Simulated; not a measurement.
**ZnSiH₃+ (triplet): from a generated start to a stationary point**

Aim: relax a generated start of ZnSiH₃+ (triplet) and see which bonds hold.

Method: UKS PBE0/def2-TZVP; program: unnamed code, Gaussian basis.

## Step 1: The starting structure

5 atoms, charge 1, spin multiplicity 3.

Atoms are counted from 1 here; the program's logs count them from 0.

Bond lengths: Zn1–Si2 2.736 Å, Si2–H3 1.496 Å, Si2–H4 1.497 Å, Si2–H5 1.502 Å. Angles: Zn1–Si2–H3 177.4°, Zn1–Si2–H4 81.0°, Zn1–Si2–H5 78.1°, H3–Si2–H4 100.5°, H3–Si2–H5 99.3°, H4–Si2–H5 124.7°.

The start was built by rule and, where that kept it together, relaxed with GFN2-xTB. Sticks and bond lists go by distance. 

## Step 2: Relaxation

File in.yaml:

```yaml
crystal:
  periodic: [false, false, false]
  atoms:
    - {symbol: Zn, position_ang: [-0.813508, 0.365714, -0.011147]}
    - {symbol: Si, position_ang: [1.664502, -0.794408, 0.025697]}
    - {symbol: H, position_ang: [3.032560, -1.398366, -0.014704]}
    - {symbol: H, position_ang: [1.720538, -0.078484, 1.338770]}
    - {symbol: H, position_ang: [1.658383, -0.120093, -1.316706]}
basis:
  gaussian: {orbitals: def2-TZVP}
total_charge: 1
magnetization: {spin_polarized: true, initial_magnetization: 2}
hamiltonian: {xc: pbe0}
relax: {f_tol: 0.004, max_steps: 80}
```

Launch:

```
dft run in.yaml --threads 1 --pin off --events-out ev --progress --plain --max-ram 2176MiB
```

Output:

```text
Functional definition: PBE0
  name "PBE0"
  cite "Adamo & Barone, J. Chem. Phys. 110, 6158 (1999) doi:10.1063/1.478522"
  cite "Perdew, Burke & Ernzerhof, Phys. Rev. Lett. 77, 3865 (1996) doi:10.1103/PhysRevLett.77.3865"
  parent pbe
  parameter a = 0.25
  parameter kappa = 0.804
  parameter beta = 0.06672455060314922
  exchange = (1 - a)*pbe_x(kappa = kappa, mu = beta*pi^2/3) + a*exact_x
  correlation = pbe_c(beta = beta)
846 factors; integrals over basis functions are off by at most 2.7e-4 eV
mean field evaluation 1: about -56321.0185 eV, gradient 2.5e1 eV
mean field evaluation 2: about -56309.9851 eV, gradient 5.3e1 eV
mean field evaluation 4: about -56325.6410 eV, gradient 1.9e0 eV
mean field evaluation 8: about -56325.7019 eV, gradient 1.4e-1 eV
mean field evaluation 16: about -56325.7022 eV, gradient 2.8e-4 eV
mean field -56325.70218586 eV, -2069.9313763980 hartree, gradient 8.3e-5 eV, S^2 2.004040; 0 other end points of the search recorded, 0 dependent functions left out
the calculation of the forces begins
reference -56325.70222153 eV, -2069.9313777090 hartree; 24, 22 occupied and 79, 81 virtual orbitals, 846 factors
relax step   1: F+E_penalty+E_count = -56325.70218586 eV  Δ(F+E_penalty+E_count) = +0.000e0 eV  max|allowed force component| = 1.034e0 eV/Å  Δτ_max = 0.0000 Å  (30 SCF iters, accepted)
these checks for a lower state are left out or cut short: starts, cluster_reference, orbital_swaps, neighbouring_geometries, increment
846 factors; integrals over basis functions are off by at most 2.8e-4 eV
mean field -56325.95753763 eV, -2069.9407604025 hartree, gradient 1.4e-5 eV, S^2 2.003358; 0 other end points of the search recorded, 0 dependent functions left out
the calculation of the forces begins
reference -56325.95757328 eV, -2069.9407617128 hartree; 24, 22 occupied and 79, 81 virtual orbitals, 846 factors
relax step   2: F+E_penalty+E_count = -56325.95753763 eV  Δ(F+E_penalty+E_count) = -2.554e-1 eV  max|allowed force component| = 4.000e-1 eV/Å  Δτ_max = 0.1708 Å  (33 SCF iters, accepted)
these checks for a lower state are left out or cut short: starts, cluster_reference, orbital_swaps, neighbouring_geometries, increment
846 factors; integrals over basis functions are off by at most 3.6e-4 eV
mean field evaluation 32: about -56326.0484 eV, gradient 1.5e-5 eV
mean field -56326.04840718 eV, -2069.9440997968 hartree, gradient 1.7e-5 eV, S^2 2.003620; 0 other end points of the search recorded, 0 dependent functions left out
the calculation of the forces begins
reference -56326.04844268 eV, -2069.9441011015 hartree; 24, 22 occupied and 79, 81 virtual orbitals, 846 factors
relax step   3: F+E_penalty+E_count = -56326.04840718 eV  Δ(F+E_penalty+E_count) = -9.087e-2 eV  max|allowed force component| = 4.482e-1 eV/Å  Δτ_max = 0.1946 Å  (32 SCF iters, accepted)
these checks for a lower state are left out or cut short: starts, cluster_reference, orbital_swaps, neighbouring_geometries, increment
846 factors; integrals over basis functions are off by at most 5.0e-4 eV
mean field -56326.10605200 eV, -2069.9462182052 hartree, gradient 1.7e-5 eV, S^2 2.003797; 0 other end points of the search recorded, 0 dependent functions left out
the calculation of the forces begins
reference -56326.10608707 eV, -2069.9462194937 hartree; 24, 22 occupied and 79, 81 virtual orbitals, 846 factors
relax step   4: F+E_penalty+E_count = -56326.10605200 eV  Δ(F+E_penalty+E_count) = -5.764e-2 eV  max|allowed force component| = 1.962e-1 eV/Å  Δτ_max = 0.1947 Å  (31 SCF iters, accepted)
these checks for a lower state are left out or cut short: starts, cluster_reference, orbital_swaps, neighbouring_geometries, increment
846 factors; integrals over basis functions are off by at most 4.9e-4 eV
mean field -56326.12942429 eV, -2069.9470771207 hartree, gradient 1.7e-5 eV, S^2 2.003658; 0 other end points of the search recorded, 0 dependent functions left out
the calculation of the forces begins
reference -56326.12945911 eV, -2069.9470784005 hartree; 24, 22 occupied and 79, 81 virtual orbitals, 846 factors
relax step   5: F+E_penalty+E_count = -56326.12942429 eV  Δ(F+E_penalty+E_count) = -2.337e-2 eV  max|allowed force component| = 2.721e-1 eV/Å  Δτ_max = 0.0857 Å  (31 SCF iters, accepted)
these checks for a lower state are left out or cut short: starts, cluster_reference, orbital_swaps, neighbouring_geometries, increment
846 factors; integrals over basis functions are off by at most 5.6e-4 eV
mean field -56326.14206696 eV, -2069.9475417304 hartree, gradient 2.0e-5 eV, S^2 2.003756; 0 other end points of the search recorded, 0 dependent functions left out
the calculation of the forces begins
reference -56326.14210179 eV, -2069.9475430103 hartree; 24, 22 occupied and 79, 81 virtual orbitals, 846 factors
relax step   6: F+E_penalty+E_count = -56326.14206696 eV  Δ(F+E_penalty+E_count) = -1.264e-2 eV  max|allowed force component| = 1.584e-1 eV/Å  Δτ_max = 0.1102 Å  (31 SCF iters, accepted)
these checks for a lower state are left out or cut short: starts, cluster_reference, orbital_swaps, neighbouring_geometries, increment
846 factors; integrals over basis functions are off by at most 6.1e-4 eV
mean field -56326.15253115 eV, -2069.9479262823 hartree, gradient 2.1e-5 eV, S^2 2.003912; 0 other end points of the search recorded, 0 dependent functions left out
the calculation of the forces begins
reference -56326.15256615 eV, -2069.9479275684 hartree; 24, 22 occupied and 79, 81 virtual orbitals, 846 factors
relax step   7: F+E_penalty+E_count = -56326.15253115 eV  Δ(F+E_penalty+E_count) = -1.046e-2 eV  max|allowed force component| = 9.349e-2 eV/Å  Δτ_max = 0.1157 Å  (31 SCF iters, accepted)
these checks for a lower state are left out or cut short: starts, cluster_reference, orbital_swaps, neighbouring_geometries, increment
846 factors; integrals over basis functions are off by at most 7.1e-4 eV
mean field evaluation 64: about -56326.1682 eV, gradient 2.1e-1 eV
mean field -56326.16881575 eV, -2069.9485247303 hartree, gradient 1.1e-5 eV, S^2 2.004193; 0 other end points of the search recorded, 0 dependent functions left out
the calculation of the forces begins
reference -56326.16885098 eV, -2069.9485260251 hartree; 24, 22 occupied and 79, 81 virtual orbitals, 846 factors
relax step   8: F+E_penalty+E_count = -56326.16881575 eV  Δ(F+E_penalty+E_count) = -1.628e-2 eV  max|allowed force component| = 3.823e-1 eV/Å  Δτ_max = 0.1978 Å  (31 SCF iters, accepted)
these checks for a lower state are left out or cut short: starts, cluster_reference, orbital_swaps, neighbouring_geometries, increment
846 factors; integrals over basis functions are off by at most 7.5e-4 eV
mean field -56326.18793772 eV, -2069.9492274497 hartree, gradient 1.8e-5 eV, S^2 2.004461; 0 other end points of the search recorded, 0 dependent functions left out
the calculation of the forces begins
reference -56326.18797361 eV, -2069.9492287686 hartree; 24, 22 occupied and 79, 81 virtual orbitals, 846 factors
relax step   9: F+E_penalty+E_count = -56326.18793772 eV  Δ(F+E_penalty+E_count) = -1.912e-2 eV  max|allowed force component| = 3.666e-1 eV/Å  Δτ_max = 0.1948 Å  (31 SCF iters, accepted)
these checks for a lower state are left out or cut short: starts, cluster_reference, orbital_swaps, neighbouring_geometries, increment
846 factors; integrals over basis functions are off by at most 7.2e-4 eV
mean field -56326.20808410 eV, -2069.9499678156 hartree, gradient 1.8e-5 eV, S^2 2.004723; 0 other end points of the search recorded, 0 dependent functions left out
the calculation of the forces begins
reference -56326.20812042 eV, -2069.9499691503 hartree; 24, 22 occupied and 79, 81 virtual orbitals, 846 factors
relax step  10: F+E_penalty+E_count = -56326.20808410 eV  Δ(F+E_penalty+E_count) = -2.015e-2 eV  max|allowed force component| = 2.770e-1 eV/Å  Δτ_max = 0.1925 Å  (31 SCF iters, accepted)
these checks for a lower state are left out or cut short: starts, cluster_reference, orbital_swaps, neighbouring_geometries, increment
846 factors; integrals over basis functions are off by at most 5.3e-4 eV
mean field -56326.20745974 eV, -2069.9499448708 hartree, gradient 1.6e-5 eV, S^2 2.004879; 0 other end points of the search recorded, 0 dependent functions left out
the calculation of the forces begins
reference -56326.20749651 eV, -2069.9499462221 hartree; 24, 22 occupied and 79, 81 virtual orbitals, 846 factors
relax step  11: F+E_penalty+E_count = -56326.20745974 eV  Δ(F+E_penalty+E_count) = +6.244e-4 eV  max|allowed force component| = 3.101e-1 eV/Å  Δτ_max = 0.1979 Å  (31 SCF iters, rejected (line search))
these checks for a lower state are left out or cut short: starts, cluster_reference, orbital_swaps, neighbouring_geometries, increment
846 factors; integrals over basis functions are off by at most 6.4e-4 eV
mean field evaluation 96: about -56326.2200 eV, gradient 1.5e-5 eV
mean field -56326.21995344 eV, -2069.9504040057 hartree, gradient 1.5e-5 eV, S^2 2.004680; 0 other end points of the search recorded, 0 dependent functions left out
the calculation of the forces begins
reference -56326.21998989 eV, -2069.9504053452 hartree; 24, 22 occupied and 79, 81 virtual orbitals, 846 factors
relax step  12: F+E_penalty+E_count = -56326.21995344 eV  Δ(F+E_penalty+E_count) = -1.187e-2 eV  max|allowed force component| = 1.400e-1 eV/Å  Δτ_max = 0.0979 Å  (31 SCF iters, accepted)
these checks for a lower state are left out or cut short: starts, cluster_reference, orbital_swaps, neighbouring_geometries, increment
846 factors; integrals over basis functions are off by at most 6.1e-4 eV
mean field -56326.22758751 eV, -2069.9506845528 hartree, gradient 1.2e-5 eV, S^2 2.004734; 0 other end points of the search recorded, 0 dependent functions left out
the calculation of the forces begins
reference -56326.22762399 eV, -2069.9506858933 hartree; 24, 22 occupied and 79, 81 virtual orbitals, 846 factors
relax step  13: F+E_penalty+E_count = -56326.22758751 eV  Δ(F+E_penalty+E_count) = -7.634e-3 eV  max|allowed force component| = 6.676e-2 eV/Å  Δτ_max = 0.0972 Å  (30 SCF iters, accepted)
these checks for a lower state are left out or cut short: starts, cluster_reference, orbital_swaps, neighbouring_geometries, increment
846 factors; integrals over basis functions are off by at most 4.7e-4 eV
mean field -56326.22998644 eV, -2069.9507727116 hartree, gradient 1.8e-5 eV, S^2 2.004809; 0 other end points of the search recorded, 0 dependent functions left out
the calculation of the forces begins
reference -56326.23002333 eV, -2069.9507740676 hartree; 24, 22 occupied and 79, 81 virtual orbitals, 846 factors
relax step  14: F+E_penalty+E_count = -56326.22998644 eV  Δ(F+E_penalty+E_count) = -2.399e-3 eV  max|allowed force component| = 1.048e-1 eV/Å  Δτ_max = 0.1463 Å  (31 SCF iters, accepted)
these checks for a lower state are left out or cut short: starts, cluster_reference, orbital_swaps, neighbouring_geometries, increment
846 factors; integrals over basis functions are off by at most 4.7e-4 eV
mean field -56326.23323871 eV, -2069.9508922303 hartree, gradient 1.3e-5 eV, S^2 2.004745; 0 other end points of the search recorded, 0 dependent functions left out
the calculation of the forces begins
reference -56326.23327545 eV, -2069.9508935808 hartree; 24, 22 occupied and 79, 81 virtual orbitals, 846 factors
relax step  15: F+E_penalty+E_count = -56326.23323871 eV  Δ(F+E_penalty+E_count) = -3.252e-3 eV  max|allowed force component| = 5.656e-2 eV/Å  Δτ_max = 0.0263 Å  (33 SCF iters, accepted)
these checks for a lower state are left out or cut short: starts, cluster_reference, orbital_swaps, neighbouring_geometries, increment
846 factors; integrals over basis functions are off by at most 4.7e-4 eV
mean field -56326.23438436 eV, -2069.9509343323 hartree, gradient 1.4e-5 eV, S^2 2.004683; 0 other end points of the search recorded, 0 dependent functions left out
the calculation of the forces begins
reference -56326.23442096 eV, -2069.9509356774 hartree; 24, 22 occupied and 79, 81 virtual orbitals, 846 factors
relax step  16: F+E_penalty+E_count = -56326.23438436 eV  Δ(F+E_penalty+E_count) = -1.146e-3 eV  max|allowed force component| = 3.764e-2 eV/Å  Δτ_max = 0.0603 Å  (32 SCF iters, accepted)
these checks for a lower state are left out or cut short: starts, cluster_reference, orbital_swaps, neighbouring_geometries, increment
846 factors; integrals over basis functions are off by at most 5.1e-4 eV
mean field evaluation 128: about -56326.2351 eV, gradient 2.4e-4 eV
mean field -56326.23512199 eV, -2069.9509614396 hartree, gradient 1.4e-5 eV, S^2 2.004625; 0 other end points of the search recorded, 0 dependent functions left out
the calculation of the forces begins
reference -56326.23515841 eV, -2069.9509627780 hartree; 24, 22 occupied and 79, 81 virtual orbitals, 846 factors
relax step  17: F+E_penalty+E_count = -56326.23512199 eV  Δ(F+E_penalty+E_count) = -7.376e-4 eV  max|allowed force component| = 1.203e-2 eV/Å  Δτ_max = 0.0629 Å  (31 SCF iters, accepted)
these checks for a lower state are left out or cut short: starts, cluster_reference, orbital_swaps, neighbouring_geometries, increment
846 factors; integrals over basis functions are off by at most 5.5e-4 eV
mean field -56326.23547717 eV, -2069.9509744923 hartree, gradient 1.4e-5 eV, S^2 2.004542; 0 other end points of the search recorded, 0 dependent functions left out
the calculation of the forces begins
reference -56326.23551352 eV, -2069.9509758283 hartree; 24, 22 occupied and 79, 81 virtual orbitals, 846 factors
relax step  18: F+E_penalty+E_count = -56326.23547717 eV  Δ(F+E_penalty+E_count) = -3.552e-4 eV  max|allowed force component| = 1.854e-2 eV/Å  Δτ_max = 0.0602 Å  (32 SCF iters, accepted)
these checks for a lower state are left out or cut short: starts, cluster_reference, orbital_swaps, neighbouring_geometries, increment
846 factors; integrals over basis functions are off by at most 6.0e-4 eV
mean field -56326.23567185 eV, -2069.9509816468 hartree, gradient 1.5e-5 eV, S^2 2.004444; 0 other end points of the search recorded, 0 dependent functions left out
the calculation of the forces begins
reference -56326.23570830 eV, -2069.9509829862 hartree; 24, 22 occupied and 79, 81 virtual orbitals, 846 factors
relax step  19: F+E_penalty+E_count = -56326.23567185 eV  Δ(F+E_penalty+E_count) = -1.947e-4 eV  max|allowed force component| = 2.979e-2 eV/Å  Δτ_max = 0.0623 Å  (31 SCF iters, accepted)
these checks for a lower state are left out or cut short: starts, cluster_reference, orbital_swaps, neighbouring_geometries, increment
846 factors; integrals over basis functions are off by at most 6.2e-4 eV
mean field -56326.23584211 eV, -2069.9509879037 hartree, gradient 1.5e-5 eV, S^2 2.004415; 0 other end points of the search recorded, 0 dependent functions left out
the calculation of the forces begins
reference -56326.23587859 eV, -2069.9509892442 hartree; 24, 22 occupied and 79, 81 virtual orbitals, 846 factors
relax step  20: F+E_penalty+E_count = -56326.23584211 eV  Δ(F+E_penalty+E_count) = -1.703e-4 eV  max|allowed force component| = 2.899e-2 eV/Å  Δτ_max = 0.0202 Å  (26 SCF iters, accepted)
these checks for a lower state are left out or cut short: starts, cluster_reference, orbital_swaps, neighbouring_geometries, increment
846 factors; integrals over basis functions are off by at most 6.7e-4 eV
mean field -56326.23599874 eV, -2069.9509936595 hartree, gradient 1.5e-5 eV, S^2 2.004367; 0 other end points of the search recorded, 0 dependent functions left out
the calculation of the forces begins
reference -56326.23603528 eV, -2069.9509950026 hartree; 24, 22 occupied and 79, 81 virtual orbitals, 846 factors
relax step  21: F+E_penalty+E_count = -56326.23599874 eV  Δ(F+E_penalty+E_count) = -1.566e-4 eV  max|allowed force component| = 1.292e-2 eV/Å  Δτ_max = 0.0375 Å  (32 SCF iters, accepted)
these checks for a lower state are left out or cut short: starts, cluster_reference, orbital_swaps, neighbouring_geometries, increment
846 factors; integrals over basis functions are off by at most 6.8e-4 eV
mean field evaluation 160: about -56326.2359 eV, gradient 1.5e-1 eV
mean field -56326.23599555 eV, -2069.9509935423 hartree, gradient 2.2e-5 eV, S^2 2.004349; 0 other end points of the search recorded, 0 dependent functions left out
the calculation of the forces begins
reference -56326.23603207 eV, -2069.9509948845 hartree; 24, 22 occupied and 79, 81 virtual orbitals, 846 factors
relax step  22: F+E_penalty+E_count = -56326.23599555 eV  Δ(F+E_penalty+E_count) = +3.189e-6 eV  max|allowed force component| = 1.038e-2 eV/Å  Δτ_max = 0.0069 Å  (25 SCF iters, rejected (line search))
these checks for a lower state are left out or cut short: starts, cluster_reference, orbital_swaps, neighbouring_geometries, increment
846 factors; integrals over basis functions are off by at most 6.8e-4 eV
mean field -56326.23602793 eV, -2069.9509947326 hartree, gradient 2.5e-5 eV, S^2 2.004363; 0 other end points of the search recorded, 0 dependent functions left out
the calculation of the forces begins
reference -56326.23606446 eV, -2069.9509960749 hartree; 24, 22 occupied and 79, 81 virtual orbitals, 846 factors
relax step  23: F+E_penalty+E_count = -56326.23602793 eV  Δ(F+E_penalty+E_count) = -2.920e-5 eV  max|allowed force component| = 3.471e-3 eV/Å  Δτ_max = 0.0027 Å  (25 SCF iters, accepted)
846 factors; integrals over basis functions are off by at most 6.8e-4 eV
mean field -56326.23602793 eV, -2069.9509947326 hartree, gradient 2.5e-5 eV, S^2 2.004363; 1 other end points of the search recorded, 0 dependent functions left out
the calculation of the forces begins
reference -56326.23606446 eV, -2069.9509960749 hartree; 24, 22 occupied and 79, 81 virtual orbitals, 846 factors
Total energy: -56326.23606446 eV, -2069.9509960749 hartree
Atom 0 at    -0.523994     0.558467    -1.181987 Å, force    -0.000026     0.000081    -0.000146 eV/Å
Atom 1 at     1.790847    -1.018194     0.298498 Å, force    -0.000827     0.003471     0.001011 eV/Å
Atom 2 at     3.025453    -1.135045    -0.508372 Å, force     0.001508    -0.001099    -0.001833 eV/Å
Atom 3 at     1.898832    -0.678131     1.734448 Å, force    -0.000624    -0.000833     0.000684 eV/Å
Atom 4 at     1.071337     0.247266    -0.320676 Å, force    -0.000030    -0.001620     0.000284 eV/Å
Dipole moment:     0.036202    -0.025138     0.023190 e Å
```

Wall time 77 s (1 thread of Intel Xeon 6975P-C, shared host); peak memory 0.26 GiB.

Step by step:

```
step  energy from step 1 (eV)  largest force component (eV/Å)
   1                   0.0000                          1.0343
   2                  -0.2554                          0.4000
   3                  -0.3462                          0.4482
   4                  -0.4039                          0.1962
   5                  -0.4272                          0.2721
   6                  -0.4399                          0.1584
   7                  -0.4503                          0.0935
   8                  -0.4666                          0.3823
   9                  -0.4858                          0.3666
  10                  -0.5059                          0.2770
  11                  -0.5053                          0.3101
  12                  -0.5178                          0.1400
  13                  -0.5254                          0.0668
  14                  -0.5278                          0.1048
  15                  -0.5311                          0.0566
  16                  -0.5322                          0.0376
  17                  -0.5329                          0.0120
  18                  -0.5333                          0.0185
  19                  -0.5335                          0.0298
  20                  -0.5337                          0.0290
  21                  -0.5338                          0.0129
  22                  -0.5338                          0.0104
  23                  -0.5338                          0.0035
```

Distances of close pairs at the start and the end, largest changes first:

```
   bond  before (Å)  after (Å)  change (Å)
 Zn1–H5       2.837      1.840      -0.998
Zn1–Si2       2.736      3.168      +0.432
 Si2–H5       1.502      1.582      +0.080
 Si2–H4       1.497      1.480      -0.017
 Si2–H3       1.496      1.480      -0.016
```

Mulliken charges at the end point, from the report:

| atom | value (e) |
| --- | --- |
| Zn1 | 0.64 |
| Si2 | 0.10 |
| H3 | 0.10 |
| H4 | 0.10 |
| H5 | 0.06 |

At the end: Bond lengths: Zn1–H5 1.840 Å, Si2–H3 1.480 Å, Si2–H4 1.480 Å, Si2–H5 1.582 Å. Angles: H3–Si2–H4 119.1°, H3–Si2–H5 103.3°, H4–Si2–H5 103.2°, Zn1–H5–Si2 135.5°.

## Step 3: What came out

| quantity | value |
| --- | --- |
| steps | 23 |
| energy gained | 0.534 eV |
| shift from the start (rms) | 0.784 Å |
| total energy | -56326.2361 eV |
| ⟨S²⟩ | 2.004 |

**Reading.** By distance, Zn1–H5 formed and Zn1–Si2 opened. Zn1–H5 went from 2.837 to 1.840 Å. No vibrations were run, so this is a stationary point, not a proven minimum, and this spin need not be the ground state's.
